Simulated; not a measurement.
# Si on Al (Aluminum) (111)

The task, for Al (Aluminum): find where and how strongly Si adsorbs.

Computed with an electronic-structure code (DFT PBE+D3(BJ), scalar-relativistic, plane waves, PAW, unless a step's input says otherwise).

2 further runs of the same task are left out: 2 set aside as unsound or not needed.

### 1 Starting point

Symmetry: P3m1, No. 156, trigonal system. The conventional cell has a = 2.816 Å, b = 2.816 Å, c = 23.898 Å, α = 90.00°, β = 90.00°, γ = 120.00°. Around Al (site symmetry 3m) lie 9 Al at 2.82 Å. Al (site symmetry 3m) has 12 Al at 2.81 to 2.82 Å as nearest neighbours. Al (site symmetry 3m) has 12 Al at 2.81 to 2.84 Å as nearest neighbours. Around Al (site symmetry 3m) lie 9 Al at 2.82 to 2.84 Å.

Structure file:

```cif
data_structure
_symmetry_space_group_name_H-M 'P 1'
_symmetry_Int_Tables_number 1
_cell_length_a 2.8162
_cell_length_b 2.8162
_cell_length_c 23.8983
_cell_angle_alpha 90.000
_cell_angle_beta 90.000
_cell_angle_gamma 120.000
_cell_volume 164.15
loop_
_atom_site_label
_atom_site_type_symbol
_atom_site_fract_x
_atom_site_fract_y
_atom_site_fract_z
_atom_site_occupancy
Al1 Al 0.66667 0.33333 0.35567 1
Al2 Al 0.33333 0.66667 0.45189 1
Al3 Al 0.00000 0.00000 0.54755 1
Al4 Al 0.66667 0.33333 0.64503 1
```

Planes are indexed in the bulk's conventional cell (Fm-3m (No. 225)), a = 3.983 Å, b = 3.983 Å, c = 3.983 Å, α = 90.00°, β = 90.00°, γ = 90.00°.

It is a (111) slab, 6.9 Å thick as cut, with 17 Å of vacuum; its outer planes are Al (top) and Al (bottom). An earlier relaxation, lower half held, gave -2150.3176 eV, work function 4.06 eV.

### 2 Start: Si, top (Al)

File input.yaml:

```yaml
crystal:
  lattice:
    - [2.8162173067, 0.0, 0.0]
    - [-1.4081086533, 2.4389157301, 0.0]
    - [0.0, 0.0, 25.8982954061]
  atoms:
    - { symbol: Al, position: [0.6666666667, 0.3333333333, 0.3282069289] }
    - { symbol: Al, position: [0.3333333333, 0.6666666667, 0.4169939231] }
    - { symbol: Al, position: [0.0, 0.0, 0.5052661701] }
    - { symbol: Al, position: [0.6666666667, 0.3333333333, 0.5952210528] }
    - { symbol: Si, position: [0.6666666667, 0.3333333333, 0.6848022381] }
basis:
  ecutwfc: 420
kpoints:
  mp_grid: { grid: [12, 12, 1] }
hamiltonian:
  xc: pbe
  dispersion: d3bj
scf:
  occupations: { method: gaussian, width: 0.1 }
output:
  forces: true
  eigenvalues: true
  write_density: true
  write_potential: true
  elf: true
  volumetric_format: npy
relax:
  adjacent_minimum: "off"
  f_tol: 0.03
  max_steps: 70
  constraints: [{ sites: [0, 1] }]
efield:
  axis: 3
  dipole_correction: true
```

On the command line:

```sh
$ dft run input.yaml --threads 1 --pin off --max-ram 2560MiB --backend cpu --events-out ev --progress --plain --runs-dir out
```

Log:

```text
Warning: RAYON_NUM_THREADS=1 ignored (pool sized by the plan → 1); use --threads N
Engine: dft, x86_64-unknown-linux-gnu
Pseudopotentials: kind: paw
Pseudopotential: Al, paw, valence charge 3, recommended cutoff 420 eV (normal), Al.paw
Pseudopotential: Si, paw, valence charge 4, recommended cutoff 420 eV (normal), Si.paw
Functional definition: PBE
  parameter kappa = 0.804
  parameter beta = 0.06672455060314922
  exchange = pbe_x(kappa = kappa, mu = beta*pi^2/3)
  correlation = pbe_c(beta = beta)
Crystal: 5 atoms, lattice volume = 177.883 Å³
Basis set: ecut = 420 eV, 3507 PW (Γ), exchange–correlation on 40×40×360 points (8 copies of the dense FFT grid, shifted against one another)
Bands: 13, of which v1, the nominal top of the filled ones, is band 8 counted from 1 (7 counted from 0)
Symmetry: 6 space group operations
Space group: P3m1 (ITA 156), of the structure as read, at distance tolerance 5.6e-5 Å
k-points: 19 of 144 (time reversal used)
Non-local potential: Al, projectors of the file, l = 0: 2, l = 1: 2, l = 2: 1
Non-local potential: Si, projectors of the file, l = 0: 2, l = 1: 2, l = 2: 2
PAW form: soft (Blöchl's): semilocal exchange-correlation on the pseudo side does not see the compensation charge
PAW one-centre angular grid: Al, 110 points (default); XC on 64 Gauss nodes
PAW one-centre angular grid: Si, 110 points (default); XC on 64 Gauss nodes
Initial density: superposition of atomic densities (neutral atoms: chi_scale 0, normalization atom), corrected by the library's trained network
Initial wavefunctions: pseudopotential atomic-orbital guess
Functional: x = pbe(κ = 0.804, μ = 0.2195149727645171), c = pbe(β = 0.06672455060314922)
SCF iter   1: F=—  HF=-2785.809940 eV  |F-HF|=—  |Δ(HF+E_count)|=         —  Δρ=2.07e-3  dr2=1.07e-1  ethr=1.77e-3  p=-0.023 e·Å  D=-2.34e-2 V/Å  ΔV_dip=0.61 eV  dr2_dipole=5.97e-2  V_vac-E_F(+/−)=4.75/4.14 eV  ⟨swp⟩=8.5  Hψ=2086  notcnv=0
efield: sawtooth ramp at fractional position 0.9565 (placed from the atoms, in the widest stretch of the axis that holds none; the zero of the levels goes with the place), width 0.1000; the density the first Hamiltonian is built on has a dipole p = -0.023 e·Å; the dipole correction subtracts the counter field D = -2.34e-2 V/Å, which shifts the + side's vacuum level by +0.61 eV against the − side's; the planar-averaged density in the ramp window peaks in size at 5.4e-5 e/Å³
preconditioner: auto → LDOS  [metal: Δε(μ)=0.059 eV  Ē_g=6.961 eV  σ=0.100 eV  W_gap=0.32  n_scr=14 (ndim 8)  ℏωp=11.1 eV  f_vac=0.462  D(μ)=2.44/eV (n_scr^D=12)  β→1.0]
SCF iter   2: F=—  HF=-2785.807735 eV  |F-HF|=—  |Δ(HF+E_count)|=   2.20e-3  Δρ=1.30e-3  dr2=1.20e-2  ethr=6.67e-4  p=-0.023 e·Å  D=-2.30e-2 V/Å  ΔV_dip=0.60 eV  dr2_dipole=1.38e-3  V_vac-E_F(+/−)=4.73/4.13 eV  ⟨swp⟩=1.5  Hψ=429  notcnv=0  defer=10
SCF iter   3: F=—  HF=-2785.806576 eV  |F-HF|=—  |Δ(HF+E_count)|=   1.16e-3  Δρ=3.60e-4  dr2=2.36e-3  ethr=7.52e-5  p=-0.019 e·Å  D=-1.91e-2 V/Å  ΔV_dip=0.50 eV  dr2_dipole=1.49e-3  V_vac-E_F(+/−)=4.64/4.15 eV  ⟨swp⟩=2.4  Hψ=374  notcnv=0  defer=10
SCF iter   4: F=—  HF=-2785.806474 eV  |F-HF|=—  |Δ(HF+E_count)|=   1.02e-4  Δρ=1.06e-4  dr2=2.04e-4  ethr=1.48e-5  p=-0.019 e·Å  D=-1.96e-2 V/Å  ΔV_dip=0.51 eV  dr2_dipole=1.14e-4  V_vac-E_F(+/−)=4.65/4.14 eV  ⟨swp⟩=1.5  Hψ=303  notcnv=0  defer=9
iter 5 did not close the SCF: its close was put off for the readings that it lacked (scf_convergence_deferred on its scf_iter line)
SCF iter   5: F=-2785.806466 eV  HF=-2785.806470 eV  |F-HF|=3.57e-6  |Δ(HF+E_count)|=   4.24e-6  Δρ=2.08e-5  dr2=4.30e-6  ethr=1.27e-6  p=-0.019 e·Å  D=-1.97e-2 V/Å  ΔV_dip=0.51 eV  dr2_dipole=7.43e-7  V_vac-E_F(+/−)=4.65/4.14 eV  ⟨swp⟩=1.6  Hψ=285  notcnv=0  defer=9
SCF iter   6: F=-2785.806471 eV  HF=-2785.806471 eV  |F-HF|=3.78e-7  |Δ(HF+E_count)|=   1.43e-6  Δρ=8.28e-6  dr2=5.80e-7  ethr=2.69e-8  p=-0.019 e·Å  D=-1.97e-2 V/Å  ΔV_dip=0.51 eV  dr2_dipole=8.04e-8  V_vac-E_F(+/−)=4.65/4.14 eV  ⟨swp⟩=15.6  Hψ=2674  notcnv=0
WARN: dispersion: an atom stands within reach of a switch of its C6 between two reference coordination numbers of its element: through that C6 alone, e_disp changes by 0.025 eV or more while the distances to its neighbours run over a stretch of 0.05 Å that contains this geometry (sites counted from 0 in the run's list of atoms or, in a supercell that it derives, in that cell's: here a list of 5) — site 4 (Si): coordination number 3.853 (about 3.39 to 4.31 with every neighbour 0.05 Å farther or nearer), switch near 3.404 between the references 3.868 (weight 0.97) and 2.941 (weight 0.03), e_disp changing by some 0.05 eV. This is how the published method behaves, and the energy and the forces stay consistent. Where you compare this geometry's total energy with another's, compare their components.e_disp too, and, where the geometries are yours to choose, keep both on one side of the switch, which a site's coordination number tells: a relaxation that ends in reach of it can search the other side under relax.adjacent_minimum: search, except where no move that the cell, the constraints and the symmetry allow carries the atom there
SCF 1 converged in 6 iterations: F = -2785.806471 eV  dr2 = 5.80e-7
relax step   1: F+E_penalty+E_count = -2785.80647071 eV  Δ(F+E_penalty+E_count) = +0.000e0 eV  max|allowed force component| = 1.630e0 eV/Å  Δτ_max = 0.0000 Å  (6 SCF iters, dr2 threshold 2.25e-5 eV, accepted)
[... 13 lines left out ...]
relax step   2: F+E_penalty+E_count = -2785.93276630 eV  Δ(F+E_penalty+E_count) = -1.263e-1 eV  max|allowed force component| = 4.900e-1 eV/Å  Δτ_max = 0.1266 Å  (5 SCF iters, dr2 threshold 1.00e-4 eV, accepted)
[... 8 lines left out ...]
relax step   3: F+E_penalty+E_count = -2785.95348022 eV  Δ(F+E_penalty+E_count) = -2.071e-2 eV  max|allowed force component| = 5.052e-2 eV/Å  Δτ_max = 0.0739 Å  (4 SCF iters, dr2 threshold 1.50e-5 eV, accepted)
[... 9 lines left out ...]
relax step   4: F+E_penalty+E_count = -2785.95386004 eV  Δ(F+E_penalty+E_count) = -3.798e-4 eV  max|allowed force component| = 2.201e-3 eV/Å  Δτ_max = 0.0169 Å  (5 SCF iters, accepted)
WARN: The output density's exchange-correlation potential varies sharply where the density is thin. Do not read a vacuum level from v_tot or v_xc, or from such a field of the output density. On a cell that repeats whose density bears no net charge and no dipole along the vacuum's axis use v_es (v_loc + v_h of the components); under efield.dipole_correction with no amplitude use v_es + v_field, which holds any external_charges[].barrier, or the levels of the report's work_function block, which leave it out; under a non-zero efield.amplitude the vacuum is tilted and has no level; on a cell that repeats and bears such a dipole with no correction it is tilted too, and efield.dipole_correction with no amplitude gives each side of its ramp a level where efield: is served; in a cell that repeats whose density bears a net charge (total_charge, or a fill off its count) it is curved and has none; of a slab under crystal.periodic whose density bears no net charge use v_es, which has a level on each side, short of where the two are joined; of another it falls or rises all the way out and has none; of a slab beside external_charges read slab_vacuum_level instead, which it has where they leave it neutral. The grid or the basis barely resolves most such structure, and the values can differ between equally converged runs; as a rule a tighter scf.convergence.dr2_threshold does not remove it. Where the density itself ripples (under the LDA too) a higher basis.ecutwfc lessens it. The files hold the spikes' plane waves up to the density's cutoff. Files: v_tot_of_output_density and the like, and their columns of v_z.tsv (output.write_potential); v_xc_of_output_density and the like, and their columns of v_comp_z.tsv (output.write_potential_components). Measured: with its Gaussian average of σ = 0.25 Å subtracted twice, the exchange-correlation potential is over 0.1 eV at 1 of the grid points where the equally averaged density (valence and model cores) is under 1e-3 e/Å³, and 0.118 eV at the most among them, at an averaged density of 1.5e-8 e/Å³. The input density's (outcome.potential() and, of a run that writes arrays, v_tot and v_xc) is over 0.1 eV, so measured, at 518 points of its own thin density, 0.325 eV at the most. See output.write_potential in the manual, Limitations
SCF converged after 5 iterations
Free energy (F): -2785.953860 eV
Harris-Foulkes:  -2785.953860 eV  (|F-HF|=2.83e-8)
Internal energy: -2785.946869 eV  (E = F + TS)
E sigma→0 (E₀):  -2785.950364 eV
Entropy (-TS):   -0.006991 eV (-1.398 meV/atom)
Fermi energy:    1.446305 eV
Dipole field:    D = -0.019311 V/Å  (p = -0.018984 e·Å, saw-weighted, corrected)
Work function:   Φ+ = 4.5296 eV   Φ− = 4.0295 eV
Levels:          The Fermi level and band energies are counted from a zero that moves with the ramp; work functions are not
--- Per-component energies (eV) ---
  E_band       = -47.213758
  E_kinetic    = 128.443625
  E_local      = -4173.664541  (includes V_loc(G=0)·N_el)
  E_nonlocal   = 67.655131
  E_hartree    = 2053.773976
  E_xc         = -212.806031
  E_vxc        = -160.674206  (∫ρ·V_xc dr)
  E_paw        = -2381.597148  (= ΣΔE_a)
  E_vpaw       = -16.619121  (= ΣTr[D̂ρ^β])
  E_aug_tail   = -0.000001  (compensation charges beyond the density's cutoff)
  E_efield     = 0.000183  (sawtooth field / dipole correction)
  E_vefield    = 0.099253  (∫n·V_field dr)
  E_ewald      = 1733.675359
  E_disp       = -1.427422  (pairwise vdW)
  E_smearing   = -0.006991  (= −TS)
  E_closure    = -0.000000  (closes the sum)
  Σ components = -2785.953860   (vs F -2785.953860, Δ=0.00e0)
--- Forces (eV/Å), atoms counted from 1 ---
  atom   1  Al    -0.00000000    -0.00000000    -0.04284277
  atom   2  Al    -0.00000000     0.00000000     0.04108443
  atom   3  Al     0.00000000     0.00000000    -0.00022756
  atom   4  Al     0.00000000     0.00000000     0.00220137
  atom   5  Si     0.00000000     0.00000000    -0.00021636
  max |Σ_I F_I| component: 8.80e-7 eV/Å
--- Band table (eV; the first three rows and the last of 19) ---
  k-point 0: bands = ["-9.8429", "-9.4044", "-8.3481", "-6.6900", "-4.5741", "-2.5429", "-0.2134", "2.2675", "4.4225", "5.4460", "5.8115", "7.0621", "7.2380"]
  k-point 1: bands = ["-9.6728", "-9.2340", "-8.1777", "-6.5207", "-4.4061", "-2.3837", "-0.0563", "2.4241", "4.5792", "5.6049", "5.9806", "7.2196", "7.3650"]
  k-point 2: bands = ["-9.1637", "-8.7241", "-7.6680", "-6.0144", "-3.9043", "-1.9077", "0.4083", "2.8817", "4.9837", "5.8930", "6.4507", "6.5110", "7.0178"]
  k-point 18: bands = ["-2.7572", "-1.6358", "-1.6354", "-1.6344", "-1.2250", "-1.0947", "-0.5335", "-0.4520", "-0.2552", "0.8989", "1.0895", "1.7649", "2.7445"]
--- Relaxed structure (4 steps of the walk, 4 accepted, 0 SCFs on fresh bases) ---
  F+E_penalty+E_count = -2785.95386004 eV   max|allowed force component| = 2.201e-3 eV/Å
  atoms:
    - { symbol: Al, position: [0.6666666666666667, 0.33333333333333337, 0.32820692890000003] }
    - { symbol: Al, position: [0.3333333333333333, 0.6666666666666669, 0.4169939231000001] }
    - { symbol: Al, position: [-3.687976075155699e-17, -1.4547626854064907e-17, 0.5056413213900625] }
    - { symbol: Al, position: [0.6666666666666667, 0.33333333333333337, 0.5939004433569294] }
    - { symbol: Si, position: [0.6666666666666667, 0.33333333333333337, 0.6918919064407311] }
```

Run time: 15 s. Hardware: 1 thread of Intel Xeon Platinum 8488C (Sapphire Rapids), shared host; peak memory 0.41 GiB.

Relaxation path:

| step | E - E(step 1) (eV/cell) | largest force component (eV/Å) |
| --- | --- | --- |
| 1 | 0.0000 | 1.6297 |
| 2 | -0.1263 | 0.4900 |
| 3 | -0.1470 | 0.0505 |
| 4 | -0.1474 | 0.0022 |

Step 1 is the start.

A dipole layer in the vacuum cancels the field that periodic copies would set up if the slab's two faces differ.

Atoms 1, 2, counted from 1, stay fixed.

This gives work function 4.53 eV (top face), 4.03 eV (bottom face); dipole along +c -0.019 e·Å per cell.

Density in a lattice plane of the grid's cell (edges 2.82 and 25.90 Å, at 0.333 of the third edge), which holds Al and Si.

Values in e/Å³, 12 rows by 6 columns:
```
0.00 0.00 0.00 0.00 0.00 0.00
0.00 0.00 0.00 0.00 0.00 0.00
0.04 0.03 0.04 0.06 0.07 0.06
0.24 0.17 0.24 0.38 0.41 0.38
0.22 0.21 0.22 0.12 0.08 0.12
0.22 0.21 0.22 0.21 0.19 0.21
0.22 0.20 0.22 0.21 0.20 0.21
0.22 0.22 0.22 0.11 0.07 0.11
0.01 0.01 0.01 0.01 0.01 0.01
0.00 0.00 0.00 0.00 0.00 0.00
0.00 0.00 0.00 0.00 0.00 0.00
0.00 0.00 0.00 0.00 0.00 0.00
```
Columns run along the first of these edges and rows up along the second, over one cell in 6 and 12 even steps from the bottom left corner. Atoms in the plane (fractional): Al at (0.67, 0.33), Al at (0.67, 0.59), Si at (0.67, 0.69).

ELF in the same plane.

Values, 12 rows by 6 columns:
```
0.00 0.00 0.00 0.00 0.00 0.00
0.00 0.00 0.00 0.00 0.00 0.00
0.30 0.15 0.30 0.60 0.70 0.60
0.56 0.33 0.56 0.73 0.74 0.73
0.63 0.65 0.63 0.10 0.20 0.10
0.59 0.49 0.59 0.60 0.54 0.60
0.57 0.44 0.58 0.61 0.58 0.61
0.63 0.64 0.63 0.08 0.37 0.08
0.14 0.11 0.14 0.23 0.27 0.23
0.00 0.00 0.00 0.00 0.00 0.00
0.00 0.00 0.00 0.00 0.00 0.00
0.00 0.00 0.00 0.00 0.00 0.00
```
Columns run along the first of these edges and rows up along the second, over one cell in 6 and 12 even steps from the bottom left corner. Atoms in the plane (fractional): Al at (0.67, 0.33), Al at (0.67, 0.59), Si at (0.67, 0.69).

Both are smooth fields of the valence electrons: close to the nuclei they are not physical.

Outside the cores ELF peaks at 0.91 on the Si–Al line, 1.0 Å from Si; 0.90 on the Al–Si line, 1.2 Å from Al; 0.87 beside Si, off the lines to its neighbours, 1.0 Å from Si.

[end of part 1 of 4]
